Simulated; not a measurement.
# TiRe: a trigonal deformation path

The task, for TiRe: look for other minima along a trigonal path.

Computed with an electronic-structure code (DFT r2SCAN, scalar-relativistic, plane waves, PAW, unless a step's input says otherwise).

## 1. The system as given

Symmetry: Pm-3m, No. 221, cubic system. Conventional cell: a = 3.118 Å, b = 3.118 Å, c = 3.118 Å, α = 90.00°, β = 90.00°, γ = 90.00°. Around Ti (site symmetry m-3m) lie 8 Re at 2.70 Å. Re (site symmetry m-3m) has 8 Ti at 2.70 Å as nearest neighbours.

Coordinates:

```xyz
2
Lattice="3.1180 0.0000 0.0000 0.0000 3.1180 0.0000 0.0000 0.0000 3.1180" Properties=species:S:1:pos:R:3 pbc="T T T"
Ti    1.5590    1.5590    1.5590
Re    0.0000    0.0000    0.0000
```

No relaxation comes first: the listed cell is the starting point.

## 2. Zero of the scan

Input file input.yaml:

```yaml
crystal:
  lattice:
    - [3.118, 0.0, 0.0]
    - [0.0, 3.118, 0.0]
    - [0.0, 0.0, 3.118]
  atoms:
    - { symbol: Ti, position: [0.5, 0.5, 0.5] }
    - { symbol: Re, position: [0.0, 0.0, 0.0] }
basis:
  ecutwfc: 500
kpoints:
  mp_grid: { grid: [16, 16, 16] }
hamiltonian:
  xc: r2scan
scf:
  occupations: { method: gaussian, width: 0.15 }
output:
  forces: true
  stress: true
  eigenvalues: true
```

Command:

```bash
$ dft run input.yaml --threads 1 --pin off --max-ram 1228MiB --backend cpu --events-out ev --progress --plain --runs-dir out
```

Standard output (excerpt; [...] marks lines left out):

```text
Warning: RAYON_NUM_THREADS=1 ignored (pool sized by the plan → 1); use --threads N
[...]
Pseudopotentials: kind: paw
Pseudopotential: Ti, paw, valence charge 12, recommended cutoff 500 eV (meta_gga), Ti.paw
Pseudopotential: Re, paw, valence charge 15, recommended cutoff 500 eV (meta_gga), Re.paw
Functional definition: r2SCAN
[...]
Crystal: 2 atoms, lattice volume = 30.313 Å³
Basis set: ecut = 500 eV, 751 PW (Γ), exchange–correlation on 96×96×96 points (64 copies of the dense FFT grid, shifted against one another)
Bands: 18, of which v1, the nominal top of the filled ones, is band 14 counted from 1 (13 counted from 0)
Symmetry: 48 space group operations
Space group: Pm-3m (ITA 221), of the structure as read, at distance tolerance 3.1e-5 Å
k-points: 165 of 4096
[...]
SCF iter   1: F=—  HF=-13386.071596 eV  |F-HF|=—  |Δ(HF+E_count)|=         —  Δρ=3.15e-2  dr2=4.94e-1  dr2_τ=1.18e-1  ethr=1.77e-3  ⟨swp⟩=4.6  Hψ=12220  notcnv=0
[...]
SCF iter   9: F=-13386.058729 eV  HF=-13386.058729 eV  |F-HF|=3.00e-9  |Δ(HF+E_count)|=   2.26e-8  Δρ=2.44e-6  dr2=3.42e-9  dr2_τ=1.68e-11  ethr=3.70e-10  ⟨swp⟩=4.0  Hψ=8552  notcnv=0
the search or the solves at the SCF's close seem to have found levels that the self-consistency loop had missed (the run counts 1). By its estimate they hold under 1e-12 electrons; where the run keeps them, the occupations were computed again with them
[...]
SCF converged after 9 iterations
Free energy (F): -13386.058729 eV
[...]
E sigma→0 (E₀):  -13386.050022 eV
Entropy (-TS):   -0.017415 eV (-8.707 meV/atom)
Fermi energy:    18.714083 eV
[...]
--- Forces (eV/Å), atoms counted from 1 ---
  atom   1  Ti     0.00000000    -0.00000000     0.00000000
  atom   2  Re    -0.00000000     0.00000000     0.00000000
[...]
--- Stress (GPa, compression-positive) ---
       -3.242956       0.000000       0.000000
        0.000000      -3.242956       0.000000
        0.000000       0.000000      -3.242956
  P = ⅓ Tr σ = -3.2430 GPa (-32.430 kbar)
--- Band table (eV; the first three rows and the last of 165) ---
  k-point 0: bands = ["-62.2211", "-39.6674", "-23.4384", "-23.4384", "-23.4384", "-14.7709", "-14.7709", "-14.7709", "10.6896", "14.4805", "14.4805", "18.7507", "18.7507", "18.7507", "21.9757", "21.9757", "23.7044", "23.7044"]
[...]
```

Wall time 5.1 s (1 thread of an x86-64 CPU, shared host); peak memory 0.52 GiB.

The reference gives a free energy of -13386.0587 eV, pressure -3.24 GPa, largest force 0.000 eV/Å and gap on the mesh none (metal).

## 3. Changed: xc_grid 4, n_extra_bands 2, lower_state_search standard

Edit input.yaml of step 2 so:

```diff
@@ -10,2 +10,3 @@
   ecutwfc: 500
+  xc_grid: 4
 kpoints:
@@ -16,5 +17,7 @@
   occupations: { method: gaussian, width: 0.15 }
+  n_extra_bands: 2
+  lower_state_search: standard
 output:
   forces: true
+  eigenvalues: true
   stress: true
-  eigenvalues: true
```

Command:

```bash
$ dft run input.yaml --threads 1 --pin off --max-ram 1228MiB --backend cpu --events-out ev --progress --plain --runs-dir out
```

Standard output (excerpt; [...] marks lines left out):

```text
Warning: RAYON_NUM_THREADS=1 ignored (pool sized by the plan → 1); use --threads N
scf.n_extra_bands = 2 over 14 filled bands (N_el = 27.0): the run solves 16 bands
[...]
[... 4 set-up lines as earlier in the session ...]
[...]
Crystal: 2 atoms, lattice volume = 30.313 Å³
Basis set: ecut = 500 eV, 751 PW (Γ), exchange–correlation on 96×96×96 points (64 copies of the dense FFT grid, shifted against one another)
Bands: 16, of which v1, the nominal top of the filled ones, is band 14 counted from 1 (13 counted from 0)
[... 2 set-up lines as earlier in the session ...]
k-points: 165 of 4096
[...]
the search or the solves at the SCF's close seem to have found levels that the self-consistency loop had missed (the run counts 5). By its estimate they hold under 1e-12 electrons; where the run keeps them, the occupations were computed again with them
[...]
SCF converged after 9 iterations
Free energy (F): -13386.058729 eV
[...]
E sigma→0 (E₀):  -13386.050022 eV
Entropy (-TS):   -0.017415 eV (-8.707 meV/atom)
Fermi energy:    18.714081 eV
[...]
--- Forces (eV/Å), atoms counted from 1 ---
  atom   1  Ti     0.00000000     0.00000000     0.00000000
  atom   2  Re    -0.00000000     0.00000000    -0.00000000
[...]
--- Stress (GPa, compression-positive) ---
       -3.242964      -0.000000      -0.000000
        0.000000      -3.242964       0.000000
       -0.000000      -0.000000      -3.242964
  P = ⅓ Tr σ = -3.2430 GPa (-32.430 kbar)
--- Band table (eV; the first three rows and the last of 165) ---
  k-point 0: bands = ["-62.2211", "-39.6674", "-23.4384", "-23.4384", "-23.4384", "-14.7709", "-14.7709", "-14.7709", "10.6896", "14.4805", "14.4805", "18.7507", "18.7507", "18.7507", "21.9757", "21.9757"]
[...]
```

Wall time 4.9 s (1 thread of an x86-64 CPU, shared host); peak memory 0.51 GiB.

```csv
run,ending,energy change,pressure (GPa),gap (eV),force (eV/Å),cycles,time
step 2,converged,0,-3.2,0.00,0.00,9,5.1 s
variant,converged,0.0 meV/atom,-3.2,0.00,0.00,9,4.9 s
```

The changed input (band count and search for lower states) leaves the energy the same to the digits printed.

## 4. Setting up a trigonal deformation path

At fixed volume and fractional coordinates, lengths along (0.577, 0.577, 0.577) are scaled against those across it; ρ is that ratio over its starting value.

## 5. Point ρ = 0.500

Edit input.yaml of step 2 so:

```diff
@@ -2,5 +2,5 @@
   lattice:
-    - [3.118, 0.0, 0.0]
-    - [0.0, 3.118, 0.0]
-    - [0.0, 0.0, 3.118]
+    - [3.2736948613, -0.6547389723, -0.6547389723]
+    - [-0.6547389723, 3.2736948613, -0.6547389723]
+    - [-0.6547389723, -0.6547389723, 3.2736948613]
   atoms:
```

Command:

```bash
$ dft run input.yaml --threads 1 --pin off --max-ram 1228MiB --backend cpu --events-out ev --progress --plain --runs-dir out
```

Standard output (excerpt; [...] marks lines left out):

```text
Warning: RAYON_NUM_THREADS=1 ignored (pool sized by the plan → 1); use --threads N
[...]
[... 4 set-up lines as earlier in the session ...]
[...]
Crystal: 2 atoms, lattice volume = 30.313 Å³
Basis set: ecut = 500 eV, 767 PW (Γ), exchange–correlation on 100×100×100 points (64 copies of the dense FFT grid, shifted against one another)
Bands: 18, of which v1, the nominal top of the filled ones, is band 14 counted from 1 (13 counted from 0)
Symmetry: 12 space group operations
Space group: R-3m (ITA 166), of the structure as read, at distance tolerance 3.1e-5 Å
k-points: 417 of 4096
[...]
SCF iter   1: F=—  HF=-13371.681787 eV  |F-HF|=—  |Δ(HF+E_count)|=         —  Δρ=6.76e-2  dr2=1.64e0  dr2_τ=5.97e-1  ethr=1.77e-3  ⟨swp⟩=5.0  Hψ=34028  notcnv=0
[...]
SCF iter   9: F=-13371.649020 eV  HF=-13371.649020 eV  |F-HF|=1.91e-9  |Δ(HF+E_count)|=   4.36e-8  Δρ=3.48e-6  dr2=3.15e-9  dr2_τ=3.56e-10  ethr=3.70e-10  ⟨swp⟩=6.1  Hψ=28056  notcnv=0
[...]
SCF converged after 9 iterations
Free energy (F): -13371.649020 eV
[...]
E sigma→0 (E₀):  -13371.641823 eV
Entropy (-TS):   -0.014394 eV (-7.197 meV/atom)
Fermi energy:    19.220357 eV
[...]
--- Forces (eV/Å), atoms counted from 1 ---
  atom   1  Ti     0.00000000     0.00000000     0.00000000
  atom   2  Re    -0.00000000     0.00000000     0.00000000
[...]
--- Stress (GPa, compression-positive) ---
      162.722198     177.999690     177.999690
      177.999690     162.722198     177.999690
      177.999690     177.999690     162.722198
  P = ⅓ Tr σ = 162.7222 GPa (1627.222 kbar)
--- Band table (eV; the first three rows and the last of 417) ---
  k-point 0: bands = ["-63.4792", "-40.1211", "-30.4091", "-24.4232", "-24.4232", "-14.6769", "-14.6769", "-10.4174", "9.5987", "11.0490", "11.0490", "15.0128", "15.9896", "15.9896", "23.1123", "23.1123", "29.2066", "29.5877"]
[...]
```

It took 11 s on 1 thread of an x86-64 CPU, shared host; peak memory 0.63 GiB.

## 6. A run with other settings

Edit input.yaml of step 5 so:

```diff
@@ -15,6 +15,7 @@
 scf:
-  occupations: { method: gaussian, width: 0.15 }
+  occupations: { method: gaussian, width: 5.0 }
+  max_iter: 60
 output:
   forces: true
+  eigenvalues: true
   stress: true
-  eigenvalues: true
```

Command:

```bash
$ dft run input.yaml --threads 1 --pin off --max-ram 1228MiB --backend cpu --events-out ev --progress --plain --runs-dir out
```

Standard output (excerpt; [...] marks lines left out):

```text
Warning: RAYON_NUM_THREADS=1 ignored (pool sized by the plan → 1); use --threads N
band count auto-derived: 28 (N_el = 27.0; filled up to band 14; 18 by the electrons, moments and atoms)
[...]
[... 4 set-up lines as earlier in the session ...]
[...]
Crystal: 2 atoms, lattice volume = 30.313 Å³
Basis set: ecut = 500 eV, 767 PW (Γ), exchange–correlation on 100×100×100 points (64 copies of the dense FFT grid, shifted against one another)
Bands: 28, of which v1, the nominal top of the filled ones, is band 14 counted from 1 (13 counted from 0)
[... 2 set-up lines as earlier in the session ...]
k-points: 417 of 4096
[...]
SCF iter   1: F=—  HF=-13379.692016 eV  |F-HF|=—  |Δ(HF+E_count)|=         —  Δρ=5.55e-2  dr2=7.43e-1  dr2_τ=5.27e-1  ethr=1.77e-3  ⟨swp⟩=4.4  Hψ=47660  notcnv=0
[...]
SCF iter   9: F=-13379.880580 eV  HF=-13379.880580 eV  |F-HF|=2.60e-9  |Δ(HF+E_count)|=   1.02e-7  Δρ=3.79e-6  dr2=3.88e-9  dr2_τ=4.56e-10  ethr=3.70e-10  ⟨swp⟩=5.1  Hψ=45255  notcnv=0
[...]
SCF converged after 9 iterations
Free energy (F): -13379.880580 eV
[...]
E sigma→0 (E₀):  -13371.549726 eV
Entropy (-TS):   -16.661708 eV (-8330.854 meV/atom)
Fermi energy:    19.167751 eV
[...]
--- Forces (eV/Å), atoms counted from 1 ---
  atom   1  Ti     0.00000000     0.00000000     0.00000000
  atom   2  Re    -0.00000000    -0.00000000    -0.00000000
[...]
--- Stress (GPa, compression-positive) ---
      198.414560     189.916528     189.916528
      189.916528     198.414560     189.916528
      189.916528     189.916528     198.414560
  P = ⅓ Tr σ = 198.4146 GPa (1984.146 kbar)
--- Band table (eV; the first three rows and the last of 417) ---
[...]
```

Run time: 15 s. Hardware: 1 thread of an x86-64 CPU, shared host; peak memory 0.7 GiB.

## 7. A look at that input

The run converged and reported no error. It gives a pressure of 198 GPa, far from the sound run.

In the input, scf.occupations.width is 5.0. The width is far wider than usual, so occupations near the Fermi level are blurred and the entropy term grows.

To undo it: set scf.occupations.width to 0.15.

```csv
run,ending,energy change,pressure (GPa),gap (eV),force (eV/Å),cycles,time
step 5,converged,0,162.7,0.00,0.00,9,11 s
altered,converged,+46.0 meV/atom (σ→0),198.4,0.00,0.00,9,15 s
```

Changing the smearing moves the energy by +46.0 meV/atom (σ→0 values), and the pressure goes from 162.7 to 198.4 GPa.

## 8. At ρ = 2.000

Edit input.yaml of step 5 so:

```diff
@@ -2,5 +2,5 @@
   lattice:
-    - [3.2736948613, -0.6547389723, -0.6547389723]
-    - [-0.6547389723, 3.2736948613, -0.6547389723]
-    - [-0.6547389723, -0.6547389723, 3.2736948613]
+    - [3.2996776534, 0.8249194133, 0.8249194133]
+    - [0.8249194133, 3.2996776534, 0.8249194133]
+    - [0.8249194133, 0.8249194133, 3.2996776534]
   atoms:
```

Command:

```bash
$ dft run input.yaml --threads 1 --pin off --max-ram 1228MiB --backend cpu --events-out ev --progress --plain --runs-dir out
```

Standard output (excerpt; [...] marks lines left out):

```text
Warning: RAYON_NUM_THREADS=1 ignored (pool sized by the plan → 1); use --threads N
[...]
[... 4 set-up lines as earlier in the session ...]
[...]
Crystal: 2 atoms, lattice volume = 30.313 Å³
Basis set: ecut = 500 eV, 749 PW (Γ), exchange–correlation on 108×108×108 points (64 copies of the dense FFT grid, shifted against one another)
Bands: 18, of which v1, the nominal top of the filled ones, is band 14 counted from 1 (13 counted from 0)
[... 1 set-up line as earlier in the session ...]
Space group: Fm-3m (ITA 225), of the structure as read, at distance tolerance 3.1e-5 Å
k-points: 145 of 4096
[...]
SCF iter   1: F=—  HF=-13383.270470 eV  |F-HF|=—  |Δ(HF+E_count)|=         —  Δρ=1.77e-2  dr2=1.02e-1  dr2_τ=9.53e-2  ethr=1.77e-3  ⟨swp⟩=4.7  Hψ=10707  notcnv=0
[...]
SCF iter   7: F=-13383.349508 eV  HF=-13383.349508 eV  |F-HF|=2.49e-8  |Δ(HF+E_count)|=   5.50e-7  Δρ=1.52e-5  dr2=6.20e-8  dr2_τ=4.64e-9  ethr=3.70e-10  ⟨swp⟩=3.6  Hψ=10023  notcnv=0
[...]
SCF converged after 7 iterations
Free energy (F): -13383.349508 eV
[...]
E sigma→0 (E₀):  -13383.339012 eV
Entropy (-TS):   -0.020992 eV (-10.496 meV/atom)
Fermi energy:    19.049448 eV
[...]
--- Forces (eV/Å), atoms counted from 1 ---
  atom   1  Ti     0.00000000     0.00000000     0.00000000
  atom   2  Re     0.00000000    -0.00000000    -0.00000000
[...]
--- Stress (GPa, compression-positive) ---
       23.215736       0.000000      -0.000000
        0.000000      23.215736       0.000000
       -0.000000       0.000000      23.215736
  P = ⅓ Tr σ = 23.2157 GPa (232.157 kbar)
--- Band table (eV; the first three rows and the last of 145) ---
  k-point 0: bands = ["-62.1459", "-39.4085", "-23.5437", "-23.5437", "-23.5437", "-14.6179", "-14.6179", "-14.6179", "11.0077", "15.2013", "15.2013", "15.5771", "15.5771", "15.5771", "24.2094", "24.2094", "24.2094", "26.3088"]
[...]
```

Run time: 3.9 s. Hardware: 1 thread of an x86-64 CPU, shared host; peak memory 0.51 GiB.

## 9. Changed: mp_grid.shift [0.5, 0.5, 0.5]

Edit input.yaml of step 8 so:

```diff
@@ -11,3 +11,3 @@
 kpoints:
-  mp_grid: { grid: [16, 16, 16] }
+  mp_grid: { grid: [16, 16, 16], shift: [0.5, 0.5, 0.5] }
 hamiltonian:
@@ -18,3 +18,3 @@
   forces: true
+  eigenvalues: true
   stress: true
-  eigenvalues: true
```

Command:

```bash
$ dft run input.yaml --threads 1 --pin off --max-ram 1228MiB --backend cpu --events-out ev --progress --plain --runs-dir out
```

Standard output (excerpt; [...] marks lines left out):

```text
Warning: crystal.symmetry: narrowed to the stabiliser of the k-point mesh — unitary ops 48 → 12; excluded 36 operations that carry a point of the 16×16×16 mesh (shift [0.5, 0.5, 0.5]) off the mesh (the run samples exactly the mesh kpoints.mp_grid names, as under crystal.symmetry.detect: [...]
Warning: RAYON_NUM_THREADS=1 ignored (pool sized by the plan → 1); use --threads N
[...]
[... 4 set-up lines as earlier in the session ...]
[...]
Crystal: 2 atoms, lattice volume = 30.313 Å³
Basis set: ecut = 500 eV, 749 PW (Γ), exchange–correlation on 108×108×108 points (64 copies of the dense FFT grid, shifted against one another)
Bands: 18, of which v1, the nominal top of the filled ones, is band 14 counted from 1 (13 counted from 0)
[... 1 set-up line as earlier in the session ...]
k-points: 408 of 4096
[...]
SCF iter   1: F=—  HF=-13383.270195 eV  |F-HF|=—  |Δ(HF+E_count)|=         —  Δρ=1.76e-2  dr2=1.01e-1  dr2_τ=9.52e-2  ethr=1.77e-3  ⟨swp⟩=4.7  Hψ=30204  notcnv=0
[...]
SCF iter   7: F=-13383.349414 eV  HF=-13383.349414 eV  |F-HF|=3.05e-8  |Δ(HF+E_count)|=   5.72e-7  Δρ=1.43e-5  dr2=5.45e-8  dr2_τ=3.50e-9  ethr=3.70e-10  ⟨swp⟩=3.5  Hψ=28123  notcnv=0
[...]
SCF converged after 7 iterations
Free energy (F): -13383.349414 eV
[...]
E sigma→0 (E₀):  -13383.339134 eV
Entropy (-TS):   -0.020560 eV (-10.280 meV/atom)
Fermi energy:    19.048124 eV
[...]
--- Forces (eV/Å), atoms counted from 1 ---
  atom   1  Ti     0.00000000    -0.00000000    -0.00000000
  atom   2  Re    -0.00000000    -0.00000000    -0.00000000
[...]
--- Stress (GPa, compression-positive) ---
       23.205572      -0.006731      -0.006731
       -0.006731      23.205572      -0.006731
       -0.006731      -0.006731      23.205572
  P = ⅓ Tr σ = 23.2056 GPa (232.056 kbar)
--- Band table (eV; the first three rows and the last of 408) ---
  k-point 0: bands = ["-62.1465", "-39.4070", "-23.5447", "-23.5442", "-23.5442", "-14.6187", "-14.6173", "-14.6173", "11.0345", "15.2174", "15.2174", "15.5734", "15.5940", "15.5940", "24.1850", "24.1927", "24.1927", "26.2500"]
[...]
```

It took 10 s on 1 thread of an x86-64 CPU, shared host; peak memory 0.64 GiB.

```csv
run,ending,energy change,pressure (GPa),gap (eV),force (eV/Å),cycles,time
step 8,converged,0,23.2,0.00,0.00,7,3.9 s
variant,converged,0.0 meV/atom,23.2,0.00,0.00,7,10 s
```

Changing the k-point mesh hardly moves the energy: 0.0 meV/atom. Cost: 10 s against 3.9 s.

(Part 1 of 2 ends here.)
